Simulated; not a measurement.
**BGeP (triplet): PBE, r2SCAN, PBE0, B3LYP, wB97M-V, B2PLYP, PBE-QIDH over vertical spin and charge gaps, cc-pVTZ**

How well do these functionals follow the top wave-function level for BGeP (triplet) over vertical spin and charge gaps?

The runs use an electronic-structure code, Gaussian basis; cc-pVTZ, all electrons in the functionals, frozen cores in the correlation of double hybrids and RPA.

The runs, in order: PBE, r2SCAN, PBE0, B3LYP, wB97M-V, B2PLYP, PBE-QIDH, at charge 0, triplet; charge 0, singlet; charge 0, quintet; charge 1, doublet; charge 1, quartet (not every functional at every point).

4 further runs of the same task are left out: 4 set aside as unsound or not needed.

## (1) The system

The geometry is a PBE0/def2-TZVP stationary point (not a proven minimum). No spin-orbit coupling is included. The filled d shell of Ge may be among the frozen orbitals whatever the setting's name suggests; the logs give the count.

3 atoms, charge 0, spin multiplicity 3.

Atoms are counted from 1 here; the program's logs count them from 0.

Bond lengths: B1–Ge2 2.182 Å, B1–P3 1.788 Å, Ge2–P3 2.237 Å. Angles: Ge2–B1–P3 67.8°, B1–Ge2–P3 47.7°, B1–P3–Ge2 64.5°.

No dispersion term is added; wB97M-V holds VV10 nonlocal correlation. B3LYP takes the VWN-RPA correlation.

The geometry shown and the zero of energy belong to the point charge 0, triplet. The yardstick, UCCSD(T), and other wave-function levels (R restricted, U unrestricted, valence and pair active spaces) come from earlier runs.

## (2) PBE, charge 0, triplet

Contents of in.yaml:

```yaml
crystal:
  periodic: [false, false, false]
  atoms:
    - {symbol: B, position_ang: [0.000000, -1.356815, -0.905184]}
    - {symbol: Ge, position_ang: [0.000000, 0.055950, 0.757740]}
    - {symbol: P, position_ang: [0.000000, 0.342363, -1.461116]}
basis:
  gaussian: {orbitals: cc-pVTZ}
magnetization: {spin_polarized: true, initial_magnetization: 2}
hamiltonian: {xc: {name: PBE}}
output: {orbitals: {seedname: orbitals}}
```

The run is started by

```console
dft run in.yaml --threads 2 --pin off --events-out ev --progress --plain --max-ram 24576MiB --backend cuda --devices 0, --max-vram 18GiB
```

Output (excerpt; [...] marks lines left out):

```text
Functional definition: PBE
  name "PBE"
  cite "Perdew, Burke & Ernzerhof, Phys. Rev. Lett. 77, 3865 (1996) doi:10.1103/PhysRevLett.77.3865"
  parent pbe
[...]
834 factors; their error is unknown
[...]
mean field -66467.95854406 eV, -2442.6524228938 hartree, gradient 5.9e-5 eV, S^2 2.009870; 4 other end points of the search recorded, 0 dependent functions left out
reference -66467.95857364 eV, -2442.6524239806 hartree; 27, 25 occupied and 80, 82 virtual orbitals, 834 factors
Total energy: -66467.95857364 eV, -2442.6524239806 hartree
```

Wall time 20 s (1 × H100 (card shared with other runs) with 2 threads of AMD EPYC 7R13, shared host); peak host memory 0.77 GiB.

From the report: ⟨S²⟩ of the determinant 2.010 (pure triplet: 2.00).

## (3) PBE, charge 0, singlet

Changes to in.yaml since step 2:

```diff
@@ -8,3 +8,3 @@
   gaussian: {orbitals: cc-pVTZ}
-magnetization: {spin_polarized: true, initial_magnetization: 2}
+magnetization: {spin_polarized: true, initial_magnetization: 0}
 hamiltonian: {xc: {name: PBE}}
```

The run is started by

```console
dft run in.yaml --threads 1 --pin off --events-out ev --progress --plain --max-ram 4096MiB --backend cpu
```

Output (excerpt; [...] marks lines left out):

```text
Functional definition: PBE
  name "PBE"
  cite "Perdew, Burke & Ernzerhof, Phys. Rev. Lett. 77, 3865 (1996) doi:10.1103/PhysRevLett.77.3865"
  parent pbe
[...]
834 factors; their error is unknown
[...]
mean field -66468.19471084 eV, -2442.6611018628 hartree, gradient 1.0e-5 eV, S^2 0.487968; 4 other end points of the search recorded, 0 dependent functions left out
reference -66468.19474001 eV, -2442.6611029349 hartree; 26, 26 occupied and 81, 81 virtual orbitals, 834 factors
Total energy: -66468.19474001 eV, -2442.6611029349 hartree
```

Run time: 11 s. Hardware: 1 thread of AMD EPYC 7R13, shared host; peak memory 0.26 GiB.

From the report: ⟨S²⟩ of the determinant 0.488 (pure singlet: 0.00).

From charge 0, triplet: -5.4 kcal/mol.

## (4) PBE, charge 0, quintet

Changes to in.yaml since step 3:

```diff
@@ -8,3 +8,3 @@
   gaussian: {orbitals: cc-pVTZ}
-magnetization: {spin_polarized: true, initial_magnetization: 0}
+magnetization: {spin_polarized: true, initial_magnetization: 4}
 hamiltonian: {xc: {name: PBE}}
```

The run is started by

```console
dft run in.yaml --threads 2 --pin off --events-out ev --progress --plain --max-ram 24576MiB --backend cuda --devices 0, --max-vram 18GiB
```

Output (excerpt; [...] marks lines left out):

```text
Functional definition: PBE
  name "PBE"
  cite "Perdew, Burke & Ernzerhof, Phys. Rev. Lett. 77, 3865 (1996) doi:10.1103/PhysRevLett.77.3865"
  parent pbe
[...]
834 factors; their error is unknown
[...]
mean field -66465.31321063 eV, -2442.5552086832 hartree, gradient 1.2e-5 eV, S^2 6.005635; 7 other end points of the search recorded, 0 dependent functions left out
reference -66465.31324315 eV, -2442.5552098784 hartree; 28, 24 occupied and 79, 83 virtual orbitals, 834 factors
Total energy: -66465.31324315 eV, -2442.5552098784 hartree
```

Wall time 27 s (1 × H100 (card shared with other runs) with 2 threads of AMD EPYC 7R13, shared host); peak host memory 0.77 GiB.

From the report: ⟨S²⟩ of the determinant 6.006 (pure quintet: 6.00).

From charge 0, triplet: +61.0 kcal/mol.

## (5) PBE, charge 1, doublet

Changes to in.yaml since step 4:

```diff
@@ -8,3 +8,4 @@
   gaussian: {orbitals: cc-pVTZ}
-magnetization: {spin_polarized: true, initial_magnetization: 4}
+total_charge: 1
+magnetization: {spin_polarized: true, initial_magnetization: 1}
 hamiltonian: {xc: {name: PBE}}
```

Launched as before.

Output (excerpt; [...] marks lines left out):

```text
Functional definition: PBE
  name "PBE"
  cite "Perdew, Burke & Ernzerhof, Phys. Rev. Lett. 77, 3865 (1996) doi:10.1103/PhysRevLett.77.3865"
  parent pbe
[...]
834 factors; their error is unknown
[...]
mean field -66459.94333985 eV, -2442.3578695720 hartree, gradient 5.5e-5 eV, S^2 0.801178; 6 other end points of the search recorded, 0 dependent functions left out
reference -66459.94337137 eV, -2442.3578707302 hartree; 26, 25 occupied and 81, 82 virtual orbitals, 834 factors
Total energy: -66459.94337137 eV, -2442.3578707302 hartree
```

Wall time 13 s (1 × H100 (card shared with other runs) with 2 threads of AMD EPYC 7R13, shared host); peak host memory 0.78 GiB.

From the report: ⟨S²⟩ of the determinant 0.801 (pure doublet: 0.75).

From charge 0, triplet: +184.8 kcal/mol.

## (6) PBE, charge 1, quartet

Changes to in.yaml since step 5:

```diff
@@ -9,3 +9,3 @@
 total_charge: 1
-magnetization: {spin_polarized: true, initial_magnetization: 1}
+magnetization: {spin_polarized: true, initial_magnetization: 3}
 hamiltonian: {xc: {name: PBE}}
```

Same command.

Output (excerpt; [...] marks lines left out):

```text
Functional definition: PBE
  name "PBE"
  cite "Perdew, Burke & Ernzerhof, Phys. Rev. Lett. 77, 3865 (1996) doi:10.1103/PhysRevLett.77.3865"
  parent pbe
[...]
834 factors; their error is unknown
[...]
mean field -66458.67746665 eV, -2442.3113495898 hartree, gradient 2.1e-5 eV, S^2 3.758970; 10 other end points of the search recorded, 0 dependent functions left out
reference -66458.67750062 eV, -2442.3113508384 hartree; 27, 24 occupied and 80, 83 virtual orbitals, 834 factors
Total energy: -66458.67750062 eV, -2442.3113508384 hartree
```

Run time: 16 s. Hardware: 1 × H100 (card shared with other runs) with 2 threads of AMD EPYC 7R13, shared host; peak host memory 0.78 GiB.

From the report: ⟨S²⟩ of the determinant 3.759 (pure quartet: 3.75).

From charge 0, triplet: +214.0 kcal/mol.

## (7) r2SCAN, charge 0, triplet

Changes to in.yaml since step 6:

```diff
@@ -8,5 +8,3 @@
   gaussian: {orbitals: cc-pVTZ}
-total_charge: 1
-magnetization: {spin_polarized: true, initial_magnetization: 3}
-hamiltonian: {xc: {name: PBE}}
-output: {orbitals: {seedname: orbitals}}
+magnetization: {spin_polarized: true, initial_magnetization: 2}
+hamiltonian: {xc: {name: r2SCAN}}
```

The command is unchanged.

Output (excerpt; [...] marks lines left out):

```text
Functional definition: r2SCAN
  name "r2SCAN"
  cite "Furness, Kaplan, Ning, Perdew & Sun, J. Phys. Chem. Lett. 11, 8208 (2020) doi:10.1021/acs.jpclett.0c02405"
  cite "Furness, Kaplan, Ning, Perdew & Sun, J. Phys. Chem. Lett. 11, 9248 (2020) doi:10.1021/acs.jpclett.0c03077"
  parent r2scan
[...]
834 factors; their error is unknown
[...]
mean field -66480.43012961 eV, -2443.1107452090 hartree, gradient 2.3e-5 eV, S^2 2.016328; 0 other end points of the search recorded, 0 dependent functions left out
reference -66480.43014101 eV, -2443.1107456281 hartree; 27, 25 occupied and 80, 82 virtual orbitals, 834 factors
Total energy: -66480.43014101 eV, -2443.1107456281 hartree
```

It took 30 s on 1 × H100 (card shared with other runs) with 2 threads of AMD EPYC 7R13, shared host; peak host memory 0.79 GiB.

From the report: ⟨S²⟩ of the determinant 2.016 (pure triplet: 2.00).

## (8) r2SCAN, charge 0, singlet

Changes to in.yaml since step 7:

```diff
@@ -8,3 +8,3 @@
   gaussian: {orbitals: cc-pVTZ}
-magnetization: {spin_polarized: true, initial_magnetization: 2}
+magnetization: {spin_polarized: true, initial_magnetization: 0}
 hamiltonian: {xc: {name: r2SCAN}}
```

The run is started by

```console
dft run in.yaml --threads 1 --pin off --events-out ev --progress --plain --max-ram 4096MiB --backend cpu
```

Output (excerpt; [...] marks lines left out):

```text
Functional definition: r2SCAN
  name "r2SCAN"
  cite "Furness, Kaplan, Ning, Perdew & Sun, J. Phys. Chem. Lett. 11, 8208 (2020) doi:10.1021/acs.jpclett.0c02405"
  cite "Furness, Kaplan, Ning, Perdew & Sun, J. Phys. Chem. Lett. 11, 9248 (2020) doi:10.1021/acs.jpclett.0c03077"
  parent r2scan
[...]
834 factors; their error is unknown
[...]
mean field -66480.56546106 eV, -2443.1157185482 hartree, gradient 2.3e-5 eV, S^2 0.706487; 5 other end points of the search recorded, 0 dependent functions left out
reference -66480.56547225 eV, -2443.1157189595 hartree; 26, 26 occupied and 81, 81 virtual orbitals, 834 factors
Total energy: -66480.56547225 eV, -2443.1157189595 hartree
```

Wall time 23 s (1 thread of AMD EPYC 7R13, shared host); peak memory 0.28 GiB.

From the report: ⟨S²⟩ of the determinant 0.706 (pure singlet: 0.00). The determinant is far from a pure spin state, so its energy mixes those of several spin states (harmless only where they are near-degenerate, as at dissociation).

From charge 0, triplet: -3.1 kcal/mol.

## (9) r2SCAN, charge 0, quintet

Changes to in.yaml since step 8:

```diff
@@ -8,3 +8,3 @@
   gaussian: {orbitals: cc-pVTZ}
-magnetization: {spin_polarized: true, initial_magnetization: 0}
+magnetization: {spin_polarized: true, initial_magnetization: 4}
 hamiltonian: {xc: {name: r2SCAN}}
```

The run is started by

```console
dft run in.yaml --threads 2 --pin off --events-out ev --progress --plain --max-ram 24576MiB --backend cuda --devices 0, --max-vram 18GiB
```

Output (excerpt; [...] marks lines left out):

```text
Functional definition: r2SCAN
  name "r2SCAN"
  cite "Furness, Kaplan, Ning, Perdew & Sun, J. Phys. Chem. Lett. 11, 8208 (2020) doi:10.1021/acs.jpclett.0c02405"
  cite "Furness, Kaplan, Ning, Perdew & Sun, J. Phys. Chem. Lett. 11, 9248 (2020) doi:10.1021/acs.jpclett.0c03077"
  parent r2scan
[...]
834 factors; their error is unknown
[...]
mean field -66477.88737472 eV, -2443.0173006906 hartree, gradient 2.0e-5 eV, S^2 6.012976; 6 other end points of the search recorded, 0 dependent functions left out
reference -66477.88738668 eV, -2443.0173011299 hartree; 28, 24 occupied and 79, 83 virtual orbitals, 834 factors
Total energy: -66477.88738668 eV, -2443.0173011299 hartree
```

Wall time 35 s (1 × H100 (card shared with other runs) with 2 threads of AMD EPYC 7R13, shared host); peak host memory 0.79 GiB.

From the report: ⟨S²⟩ of the determinant 6.013 (pure quintet: 6.00).

From charge 0, triplet: +58.6 kcal/mol.

## (10) r2SCAN, charge 1, doublet

Changes to in.yaml since step 9:

```diff
@@ -8,3 +8,4 @@
   gaussian: {orbitals: cc-pVTZ}
-magnetization: {spin_polarized: true, initial_magnetization: 4}
+total_charge: 1
+magnetization: {spin_polarized: true, initial_magnetization: 1}
 hamiltonian: {xc: {name: r2SCAN}}
```

The command is unchanged.

Output (excerpt; [...] marks lines left out):

```text
Functional definition: r2SCAN
  name "r2SCAN"
  cite "Furness, Kaplan, Ning, Perdew & Sun, J. Phys. Chem. Lett. 11, 8208 (2020) doi:10.1021/acs.jpclett.0c02405"
  cite "Furness, Kaplan, Ning, Perdew & Sun, J. Phys. Chem. Lett. 11, 9248 (2020) doi:10.1021/acs.jpclett.0c03077"
  parent r2scan
[...]
834 factors; their error is unknown
[...]
mean field -66472.21371775 eV, -2442.8087976427 hartree, gradient 5.3e-5 eV, S^2 0.938469; 3 other end points of the search recorded, 0 dependent functions left out
reference -66472.21373021 eV, -2442.8087981003 hartree; 26, 25 occupied and 81, 82 virtual orbitals, 834 factors
Total energy: -66472.21373021 eV, -2442.8087981003 hartree
```

Run time: 11 s. Hardware: 1 × H100 (card shared with other runs) with 2 threads of AMD EPYC 7R13, shared host; peak host memory 0.79 GiB.

From the report: ⟨S²⟩ of the determinant 0.938 (pure doublet: 0.75).

From charge 0, triplet: +189.5 kcal/mol.

## (11) r2SCAN, charge 1, quartet

Changes to in.yaml since step 10:

```diff
@@ -9,3 +9,3 @@
 total_charge: 1
-magnetization: {spin_polarized: true, initial_magnetization: 1}
+magnetization: {spin_polarized: true, initial_magnetization: 3}
 hamiltonian: {xc: {name: r2SCAN}}
```

The command is unchanged.

Output (excerpt; [...] marks lines left out):

```text
Functional definition: r2SCAN
  name "r2SCAN"
  cite "Furness, Kaplan, Ning, Perdew & Sun, J. Phys. Chem. Lett. 11, 8208 (2020) doi:10.1021/acs.jpclett.0c02405"
  cite "Furness, Kaplan, Ning, Perdew & Sun, J. Phys. Chem. Lett. 11, 9248 (2020) doi:10.1021/acs.jpclett.0c03077"
  parent r2scan
[...]
834 factors; their error is unknown
[...]
mean field -66471.12480117 eV, -2442.7687806963 hartree, gradient 1.3e-5 eV, S^2 3.766135; 4 other end points of the search recorded, 0 dependent functions left out
reference -66471.12481437 eV, -2442.7687811813 hartree; 27, 24 occupied and 80, 83 virtual orbitals, 834 factors
Total energy: -66471.12481437 eV, -2442.7687811813 hartree
```

It took 6 s on 1 × H100 (card shared with other runs) with 2 threads of AMD EPYC 7R13, shared host; peak host memory 0.79 GiB.

From the report: ⟨S²⟩ of the determinant 3.766 (pure quartet: 3.75).

From charge 0, triplet: +214.6 kcal/mol.

## (12) PBE0, charge 0, triplet

Changes to in.yaml since step 11:

```diff
@@ -8,4 +8,4 @@
   gaussian: {orbitals: cc-pVTZ}
-total_charge: 1
-magnetization: {spin_polarized: true, initial_magnetization: 3}
-hamiltonian: {xc: {name: r2SCAN}}
+magnetization: {spin_polarized: true, initial_magnetization: 2}
+hamiltonian: {xc: {name: PBE0}}
+output: {orbitals: {seedname: orbitals}}
```

The command is unchanged.

Output (excerpt; [...] marks lines left out):

```text
Functional definition: PBE0
  name "PBE0"
  cite "Adamo & Barone, J. Chem. Phys. 110, 6158 (1999) doi:10.1063/1.478522"
  cite "Perdew, Burke & Ernzerhof, Phys. Rev. Lett. 77, 3865 (1996) doi:10.1103/PhysRevLett.77.3865"
  parent pbe
[...]
910 factors; their error is unknown
[...]
mean field -66470.12990444 eV, -2442.7322189159 hartree, gradient 8.0e-5 eV, S^2 2.015121; 0 other end points of the search recorded, 0 dependent functions left out
reference -66470.12992685 eV, -2442.7322197395 hartree; 27, 25 occupied and 80, 82 virtual orbitals, 910 factors
Total energy: -66470.12992685 eV, -2442.7322197395 hartree
```

It took 31 s on 1 × H100 (card shared with other runs) with 2 threads of AMD EPYC 7R13, shared host; peak host memory 0.78 GiB.

From the report: ⟨S²⟩ of the determinant 2.015 (pure triplet: 2.00).

## (13) PBE0, charge 0, singlet

Changes to in.yaml since step 12:

```diff
@@ -8,3 +8,3 @@
   gaussian: {orbitals: cc-pVTZ}
-magnetization: {spin_polarized: true, initial_magnetization: 2}
+magnetization: {spin_polarized: true, initial_magnetization: 0}
 hamiltonian: {xc: {name: PBE0}}
```

The run is started by

```console
dft run in.yaml --threads 1 --pin off --events-out ev --progress --plain --max-ram 4096MiB --backend cpu
```

Output (excerpt; [...] marks lines left out):

```text
Functional definition: PBE0
  name "PBE0"
  cite "Adamo & Barone, J. Chem. Phys. 110, 6158 (1999) doi:10.1063/1.478522"
  cite "Perdew, Burke & Ernzerhof, Phys. Rev. Lett. 77, 3865 (1996) doi:10.1103/PhysRevLett.77.3865"
  parent pbe
[...]
910 factors; their error is unknown
[...]
mean field -66470.32770607 eV, -2442.7394879917 hartree, gradient 1.9e-5 eV, S^2 0.601478; 7 other end points of the search recorded, 0 dependent functions left out
reference -66470.32772805 eV, -2442.7394887996 hartree; 26, 26 occupied and 81, 81 virtual orbitals, 910 factors
Total energy: -66470.32772805 eV, -2442.7394887996 hartree
```

Run time: 16 s. Hardware: 1 thread of AMD EPYC 7R13, shared host; peak memory 0.31 GiB.

From the report: ⟨S²⟩ of the determinant 0.601 (pure singlet: 0.00). The determinant is far from a pure spin state, so its energy mixes those of several spin states (harmless only where they are near-degenerate, as at dissociation).

From charge 0, triplet: -4.6 kcal/mol.

The fields below are evaluated on a grid from the run's orbitals.

Frontier orbitals at PBE0/cc-pVTZ (alpha spin), with the share of their density that lies nearest to each atom:

```
orbital  energy (eV)                     lies on
   HOMO        -6.39  B1 38 %; Ge2 35 %; P3 27 %
   LUMO        -3.05  B1 66 %; Ge2 19 %; P3 14 %
```

ELF in a plane through or near 3 of the atoms.

Ten even steps from ' ' (0.00) to '@' (0.97):
```
                                                        
                ..--==++++==--::                        
              ..==**%%%%%%%%##++::..                    
            ..==##@@@@@@@@@@@@##++::..                  
            ::++##@@@@@@@@@@@@%%**--::........          
          ..::==**%%%%%%@@@@@@%%##++======++++==::..    
          ..::==++**==::::##@@%%##++++****######**--    
          ..--++**++  %%##::####++------**%%@@@@@@##--  
        ..::==**%%%%====::--**++::::::::::##@@@@@@%%++..
        ..--++##%%@@@@%%##**++--::**##**--==%%@@@@@@##::
        ::--++##%%%%##++++****--::##****====%%@@@@@@##::
        ::==**####--==##::::##**::::==--::**@@@@@@@@**::
      ..--++##%%%%..**##++::####==::::--++%%@@@@@@%%++..
      ..--**%%@@@@++::..::++%%##==--==**##%%@@%%%%++..  
        --**%%@@@@@@%%**##%%##++--::::==**######++::    
        ::==##%%@@@@@@@@@@%%**--..    ....::::::..      
          --++##%%@@@@@@%%##==::                        
            ::==****##**++==::                          
              ..::------::..                            
                                                        
```
The map spans 7.9 Å across and 7.0 Å up, centred on the molecule. Atoms in the plane (x, y in Å): B1 (-0.6, 0.9), Ge2 (1.3, -0.1), P3 (-0.7, -0.9).

On the surface of density 0.002 e/bohr³ the electrostatic potential runs from -0.51 V near B1 to 1.28 V near Ge2.

The spin density lies nearest to B1 51 % (beta excess); Ge2 31 %; P3 18 % (both signs).

## (14) PBE0, charge 0, quintet

Changes to in.yaml since step 13:

```diff
@@ -8,3 +8,3 @@
   gaussian: {orbitals: cc-pVTZ}
-magnetization: {spin_polarized: true, initial_magnetization: 0}
+magnetization: {spin_polarized: true, initial_magnetization: 4}
 hamiltonian: {xc: {name: PBE0}}
```

The run is started by

```console
dft run in.yaml --threads 2 --pin off --events-out ev --progress --plain --max-ram 24576MiB --backend cuda --devices 0, --max-vram 18GiB
```

Output (excerpt; [...] marks lines left out):

```text
Functional definition: PBE0
  name "PBE0"
  cite "Adamo & Barone, J. Chem. Phys. 110, 6158 (1999) doi:10.1063/1.478522"
  cite "Perdew, Burke & Ernzerhof, Phys. Rev. Lett. 77, 3865 (1996) doi:10.1103/PhysRevLett.77.3865"
  parent pbe
[...]
910 factors; their error is unknown
[...]
mean field -66467.56784994 eV, -2442.6380651498 hartree, gradient 2.4e-5 eV, S^2 6.010578; 3 other end points of the search recorded, 0 dependent functions left out
reference -66467.56787450 eV, -2442.6380660522 hartree; 28, 24 occupied and 79, 83 virtual orbitals, 910 factors
Total energy: -66467.56787450 eV, -2442.6380660522 hartree
```

Wall time 21 s (1 × H100 (card shared with other runs) with 2 threads of AMD EPYC 7R13, shared host); peak host memory 0.77 GiB.

From the report: ⟨S²⟩ of the determinant 6.011 (pure quintet: 6.00).

From charge 0, triplet: +59.1 kcal/mol.

## (15) PBE0, charge 1, doublet

Changes to in.yaml since step 14:

```diff
@@ -8,3 +8,4 @@
   gaussian: {orbitals: cc-pVTZ}
-magnetization: {spin_polarized: true, initial_magnetization: 4}
+total_charge: 1
+magnetization: {spin_polarized: true, initial_magnetization: 1}
 hamiltonian: {xc: {name: PBE0}}
```

Launched as before.

Output (excerpt; [...] marks lines left out):

```text
Functional definition: PBE0
  name "PBE0"
  cite "Adamo & Barone, J. Chem. Phys. 110, 6158 (1999) doi:10.1063/1.478522"
  cite "Perdew, Burke & Ernzerhof, Phys. Rev. Lett. 77, 3865 (1996) doi:10.1103/PhysRevLett.77.3865"
  parent pbe
[...]
910 factors; their error is unknown
[...]
mean field -66461.98815540 eV, -2442.4330151575 hartree, gradient 4.4e-5 eV, S^2 0.854694; 3 other end points of the search recorded, 0 dependent functions left out
reference -66461.98817929 eV, -2442.4330160352 hartree; 26, 25 occupied and 81, 82 virtual orbitals, 910 factors
Total energy: -66461.98817929 eV, -2442.4330160352 hartree
```

Wall time 9.5 s (1 × H100 (card shared with other runs) with 2 threads of AMD EPYC 7R13, shared host); peak host memory 0.78 GiB.

From the report: ⟨S²⟩ of the determinant 0.855 (pure doublet: 0.75).

From charge 0, triplet: +187.8 kcal/mol.

## (16) PBE0, charge 1, quartet

Changes to in.yaml since step 15:

```diff
@@ -9,3 +9,3 @@
 total_charge: 1
-magnetization: {spin_polarized: true, initial_magnetization: 1}
+magnetization: {spin_polarized: true, initial_magnetization: 3}
 hamiltonian: {xc: {name: PBE0}}
```

The command is unchanged.

Output (excerpt; [...] marks lines left out):

```text
Functional definition: PBE0
  name "PBE0"
  cite "Adamo & Barone, J. Chem. Phys. 110, 6158 (1999) doi:10.1063/1.478522"
  cite "Perdew, Burke & Ernzerhof, Phys. Rev. Lett. 77, 3865 (1996) doi:10.1103/PhysRevLett.77.3865"
  parent pbe
[...]
910 factors; their error is unknown
[...]
mean field -66460.85017680 eV, -2442.3911952153 hartree, gradient 1.0e-5 eV, S^2 3.764956; 1 other end points of the search recorded, 0 dependent functions left out
reference -66460.85020238 eV, -2442.3911961550 hartree; 27, 24 occupied and 80, 83 virtual orbitals, 910 factors
Total energy: -66460.85020238 eV, -2442.3911961550 hartree
```

It took 7 s on 1 × H100 (card shared with other runs) with 2 threads of AMD EPYC 7R13, shared host; peak host memory 0.79 GiB.

From the report: ⟨S²⟩ of the determinant 3.765 (pure quartet: 3.75).

From charge 0, triplet: +214.0 kcal/mol.

(Part 1 of 3 ends here.)
